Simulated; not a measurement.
**C2H6ClIn: trial inputs and their diagnosis**

3 inputs were typed for C2H6ClIn. Each is run as it stands; the log then has to tell whether the result can be used.

Computed with an electronic-structure code, Gaussian basis. Level: the settings change from run to run.

## Step 1: The relaxed structure

The geometry comes from an earlier relaxation with PBE0-D4 in a triple-zeta def2 set; it is a stationary point, not always the lowest conformer. In takes a core potential in def2 sets; no spin-orbit term is included.

SMILES `C[CH2][InH][Cl]`, 10 atoms, charge 0, spin multiplicity 1.

Atoms are counted from 1 here; the program's logs count them from 0.

Bond lengths: C1–C2 1.521 Å, C1–H5 1.095 Å, C1–H6 1.092 Å, C1–H7 1.092 Å, C2–In3 2.148 Å, C2–H8 1.094 Å, C2–H9 1.094 Å, In3–Cl4 2.362 Å, In3–H10 1.711 Å. Angles: C2–C1–H5 111.0°, C2–C1–H6 111.9°, C2–C1–H7 111.9°, H5–C1–H6 107.6°, H5–C1–H7 107.6°, H6–C1–H7 106.6°, C1–C2–In3 113.9°, C1–C2–H8 111.6°, C1–C2–H9 111.5°, In3–C2–H8 106.7°, In3–C2–H9 106.7°, H8–C2–H9 106.0°, C2–In3–Cl4 110.6°, C2–In3–H10 138.4°, Cl4–In3–H10 111.1°.

## Step 2: Input 1

Input file in.yaml:

```yaml
crystal:
  periodic: [false, false, false]
  atoms:
    - {symbol: C, position_ang: [-1.293291, 0.195156, 0.253025]}
    - {symbol: C, position_ang: [0.081639, -0.141550, 0.808331]}
    - {symbol: In, position_ang: [1.632154, -0.187944, -0.677468]}
    - {symbol: Cl, position_ang: [0.748419, 0.293399, -2.814020]}
    - {symbol: H, position_ang: [-2.045252, 0.204118, 1.048410]}
    - {symbol: H, position_ang: [-1.309212, 1.175163, -0.227954]}
    - {symbol: H, position_ang: [-1.616124, -0.526929, -0.499515]}
    - {symbol: H, position_ang: [0.396202, 0.580066, 1.568255]}
    - {symbol: H, position_ang: [0.088300, -1.119357, 1.299138]}
    - {symbol: H, position_ang: [3.317155, -0.472121, -0.758202]}
basis:
  gaussian: {orbitals: def2-TZVPD, final_grid: {core_spheres: 1, valence_spheres: 1, degree: 3}}
hamiltonian: {xc: {name: r2SCAN}}
output: {forces: true}
```

Run with:

```sh
$ dft run in.yaml --threads 4 --pin off --events-out ev --progress --plain --max-ram 10444MiB
```

What it wrote:

```text
Functional definition: r2SCAN
  name "r2SCAN"
  cite "Furness, Kaplan, Ning, Perdew & Sun, J. Phys. Chem. Lett. 11, 8208 (2020) doi:10.1021/acs.jpclett.0c02405"
  cite "Furness, Kaplan, Ning, Perdew & Sun, J. Phys. Chem. Lett. 11, 9248 (2020) doi:10.1021/acs.jpclett.0c03077"
  parent r2scan
  parameter k0 = 0.174
  parameter k1 = 0.065
  parameter a1 = 4.9479
  exchange = r2scan_x(k0 = k0, k1 = k1, a1 = a1)
  correlation = r2scan_c
1365 factors; their error is unknown
mean field evaluation 1: about -19858.2886 eV, gradient 7.1e1 eV
mean field evaluation 2: about -19779.2315 eV, gradient 1.4e2 eV
mean field evaluation 4: about -19870.2766 eV, gradient 1.1e1 eV
mean field evaluation 8: about -19870.5752 eV, gradient 8.2e-2 eV
mean field evaluation 16: about -20055.5619 eV, gradient 9.4e0 eV
mean field evaluation 32: about -20185.5765 eV, gradient 1.5e2 eV
mean field evaluation 64: about -20298.2795 eV, gradient 2.0e2 eV
mean field evaluation 96: about -20397.8259 eV, gradient 4.0e-5 eV
mean field evaluation 128: about -20395.2112 eV, gradient 2.6e1 eV
mean field evaluation 160: about -20354.8699 eV, gradient 9.6e1 eV
mean field evaluation 192: about -20397.6964 eV, gradient 2.7e0 eV
mean field evaluation 224: about -20398.0122 eV, gradient 1.3e1 eV
mean field evaluation 256: about -20353.8794 eV, gradient 1.1e2 eV
mean field evaluation 288: about -20393.2907 eV, gradient 1.6e1 eV
mean field evaluation 320: about -20298.0584 eV, gradient 1.8e2 eV
mean field evaluation 352: about -20373.7652 eV, gradient 5.6e1 eV
mean field evaluation 384: about -20398.1143 eV, gradient 1.9e0 eV
a density is far from that of the atoms, so the factors are made again for it
2437 factors; integrals over basis functions are off by at most 1.5e-4 eV
Error: SIGTERM received: run cancelled behind 404 evaluations of the mean field
```

It took 91 s on 4 threads of Intel Xeon 6975P-C, shared host.

Diagnosis: The run was stopped at its time limit, after 404 evaluations of the mean field. It gives no final result. The suspect setting: basis.gaussian.final_grid.core_spheres is 1; basis.gaussian.final_grid.valence_spheres is 1; basis.gaussian.final_grid.degree is 3. The integration grid is far too coarse, so the exchange-correlation terms carry numerical noise. Fix: use a finer grid.

## Step 3: Input 2

Input file in.yaml:

```yaml
crystal:
  periodic: [false, false, false]
  atoms:
    - {symbol: C, position_ang: [-1.293291, 0.195156, 0.253025]}
    - {symbol: C, position_ang: [0.081639, -0.141550, 0.808331]}
    - {symbol: In, position_ang: [1.632154, -0.187944, -0.677468]}
    - {symbol: Cl, position_ang: [0.748419, 0.293399, -2.814020]}
    - {symbol: H, position_ang: [-2.045252, 0.204118, 1.048410]}
    - {symbol: H, position_ang: [-1.309212, 1.175163, -0.227954]}
    - {symbol: H, position_ang: [-1.616124, -0.526929, -0.499515]}
    - {symbol: H, position_ang: [0.396202, 0.580066, 1.568255]}
    - {symbol: H, position_ang: [0.088300, -1.119357, 1.299138]}
    - {symbol: H, position_ang: [3.317155, -0.472121, -0.758202]}
basis:
  gaussian: {orbitals: def2-SVP, nuclear_model: gaussian}
hamiltonian: {xc: {name: PBE1PBE}, dispersion: d3bjatm}
output: {forces: true}
```

The command is unchanged.

What it wrote:

```text
Error: YAML parse error: error: line 16 column 19: hamiltonian.xc: no functional is named "PBE1PBE"; the names, which are not case-sensitive, are SVWN5, SPW92, PBE, PBE0, PBEsol, revPBE, revPBE0, RPBE, rPW86-PBE, HSE06, wPBEh, LC-wPBE, HISS, HF, BLYP, B3LYP, B3LYP5, BHLYP, CAM-B3LYP, r2SCAN, r2SCANh, r2SCAN0, r2SCAN50, B97, wB97, wB97X, wB97X-V, B97M-V, wB97M-V, B2PLYP, B2GP-PLYP, PBE0-DH, PBE-QIDH
  --> <input>:16:19
   |
14 | basis:
15 |   gaussian: {orbitals: def2-SVP, nuclear_model: gaussian}
16 | hamiltonian: {xc: {name: PBE1PBE}, dispersion: d3bjatm}
   |                   ^ hamiltonian.xc: no functional is named "PBE1PBE"; the names, which are not case-sensitive, are SVWN5, SPW92, PBE, PBE0, PBEsol, revPBE, revPBE0, RPBE, rPW86-PBE, HSE06, wPBEh, LC-wPBE, HISS, HF, BLYP, B3LYP, B3LYP5, BHLYP, CAM-B3LYP, r2SCAN, r2SCANh, r2SCAN0, r2SCAN50, B97, wB97, wB97X, wB97X-V, B97M-V, wB97M-V, B2PLYP, B2GP-PLYP, PBE0-DH, PBE-QIDH
17 | output: {forces: true}
   |
```

Run time: 0.05 s. Hardware: 4 threads of Intel Xeon 6975P-C, shared host.

**Diagnosis.** The program refused the input. The method's name isn't one that the program takes here. Cure: name a functional that the program knows.

## Step 4: Input 3

Input file in.yaml:

```yaml
crystal:
  periodic: [false, false, false]
  atoms:
    - {symbol: C, position_ang: [-1.259447, 0.180390, 0.289042]}
    - {symbol: C, position_ang: [0.091434, -0.109954, 0.789543]}
    - {symbol: In, position_ang: [1.593578, -0.175411, -0.650887]}
    - {symbol: Cl, position_ang: [0.726000, 0.316655, -2.829681]}
    - {symbol: H, position_ang: [-2.054706, 0.191032, 1.103710]}
    - {symbol: H, position_ang: [-1.276541, 1.145166, -0.240412]}
    - {symbol: H, position_ang: [-1.612551, -0.528671, -0.550817]}
    - {symbol: H, position_ang: [0.414012, 0.603098, 1.577225]}
    - {symbol: H, position_ang: [0.038418, -1.065612, 1.324783]}
    - {symbol: H, position_ang: [3.333330, -0.459667, -0.727861]}
basis:
  gaussian: {orbitals: def2-mTZVP, point_charges: [{charge: 2.00, position_ang: [6.420, 0.700, -0.092]}]}
magnetization: {spin_polarized: true, initial_magnetization: 8}
hamiltonian: {xc: {name: wB97M-V}}
scf: {lower_state_search: full}
output: {forces: true}
```

The command is unchanged.

What it wrote:

```text
Functional definition: wB97M-V
  name "wB97M-V"
  cite "Mardirossian & Head-Gordon, J. Chem. Phys. 144, 214110 (2016) doi:10.1063/1.4952647"
  cite "Becke, J. Chem. Phys. 107, 8554 (1997) doi:10.1063/1.475007"
  cite "Vydrov & Van Voorhis, J. Chem. Phys. 133, 244103 (2010) doi:10.1063/1.3521275"
  # Of w^i u^j: cxij and so on, Table III.
  parameter omega = 0.3/bohr
  parameter cx = 0.15
  parameter cx01 = 1.007
  parameter cx10 = 0.259
  parameter css00 = 0.443
  parameter css04 = -1.437
  parameter css10 = -4.535
  parameter css20 = -3.390
  parameter css43 = 4.278
  parameter cos00 = 1.000
  parameter cos10 = 1.358
  parameter cos20 = 2.924
  parameter cos21 = -8.812
  parameter cos60 = -1.390
  parameter cos61 = 9.142
  parameter b = 6.0
  parameter c = 0.01
  gx(w, u) = 1 - cx + cx01*u + cx10*w
  gss(w, u) = css00 + css04*u^4 + css10*w + css20*w^2 + css43*w^4*u^3
  gos(w, u) = cos00 + cos10*w + (cos20 + cos21*u)*w^2 + (cos60 + cos61*u)*w^6
  exchange = spin_sum(e_x_unif_sr(omega)*gx(b97_w, b97_u_x)) + cx*exact_x_sr(omega) + exact_x_lr(omega)
  correlation = spin_sum(e_c_pw_mod_same_spin*gss(b97_w, b97_u_same))
      + integral(e_c_pw_mod_opposite_spin*gos(b97_w_opposite, b97_u_opposite)) + vv10(b, c)
1192 factors; integrals over basis functions are off by at most 9.9e-4 eV
334 factors; integrals over basis functions are off by at most 6.4e-6 eV
mean field evaluation 1: about -19821.4042 eV, gradient 4.3e1 eV
mean field evaluation 2: about -19821.5650 eV, gradient 4.3e1 eV
mean field evaluation 4: about -19840.1881 eV, gradient 1.4e1 eV
mean field evaluation 8: about -19842.4528 eV, gradient 8.2e-1 eV
mean field evaluation 16: about -19842.5167 eV, gradient 1.1e-1 eV
mean field evaluation 32: about -19842.5183 eV, gradient 7.5e-3 eV
mean field evaluation 64: about -19842.3872 eV, gradient 2.3e0 eV
mean field evaluation 96: about -19829.8245 eV, gradient 2.1e1 eV
mean field evaluation 128: about -19835.8364 eV, gradient 9.8e0 eV
mean field evaluation 160: about -19763.1260 eV, gradient 1.5e2 eV
mean field evaluation 192: about -19841.8872 eV, gradient 2.9e0 eV
mean field evaluation 224: about -19841.8152 eV, gradient 5.3e0 eV
mean field -19842.51836292 eV, -729.1991000954 hartree, gradient 7.6e-7 eV, S^2 20.007599; 12 other end points of the search recorded, 0 dependent functions left out
the calculation of the forces begins
reference -19842.51841953 eV, -729.1991021757 hartree; 32, 24 occupied and 82, 90 virtual orbitals, 1192 factors
Total energy: -19842.51841953 eV, -729.1991021757 hartree
Atom 0 at    -1.259447     0.180390     0.289042 Å, force     0.712880    -2.014138     2.909395 eV/Å
Atom 1 at     0.091434    -0.109954     0.789543 Å, force    -7.686178     2.163922     2.000195 eV/Å
Atom 2 at     1.593578    -0.175411    -0.650887 Å, force     4.751147    -0.266514     1.190871 eV/Å
Atom 3 at     0.726000     0.316655    -2.829681 Å, force    -1.378810     0.790548    -3.983014 eV/Å
Atom 4 at    -2.054706     0.191032     1.103710 Å, force     0.694884    -0.038503    -0.636553 eV/Å
Atom 5 at    -1.276541     1.145166    -0.240412 Å, force     0.017934     0.889822    -1.462677 eV/Å
Atom 6 at    -1.612551    -0.528671    -0.550817 Å, force     0.176715     0.481246    -0.430608 eV/Å
Atom 7 at     0.414012     0.603098     1.577225 Å, force     0.757805     0.107794     0.681788 eV/Å
Atom 8 at     0.038418    -1.065612     1.324783 Å, force     0.444300    -1.435785     0.776796 eV/Å
Atom 9 at     3.333330    -0.459667    -0.727861 Å, force     3.836592     0.107116    -0.592094 eV/Å
Dipole moment:    -5.013264     0.244722     0.352788 e Å
```

Wall time 32 s (4 threads of Intel Xeon 6975P-C, shared host); peak memory 0.89 GiB.

Diagnosis: It ended without an error, which proves nothing about the input. The spin is set far too high for this molecule. Its coordinates are also moved off the relaxed structure (shortest distance 1.10 Å, against 1.09 Å), and have to be restored too. It asks for 8 unpaired electrons; the ground state has 0. Its energy belongs to an excited spin state, not the ground state. To mend it, set initial_magnetization back to that of the ground state, and remove the point charge.

## Step 5: Summary

```tsv
input	level	ended	cause	time
1	r2SCAN/def2-TZVPD	timeout	the time limit	91 s
2	PBE1PBE/def2-SVP	refused	the method's name isn't one that the program takes here	0.05 s
3	wB97M-V/def2-mTZVP	converged	the spin is set far too high for this molecule	32 s
```

**Reading.** 1 timeout, 1 refused, 1 converged. A refusal costs next to no computing time. The dangerous case is the input that converges on a wrong geometry, charge, spin, basis or grid: often only a look at the input shows it.
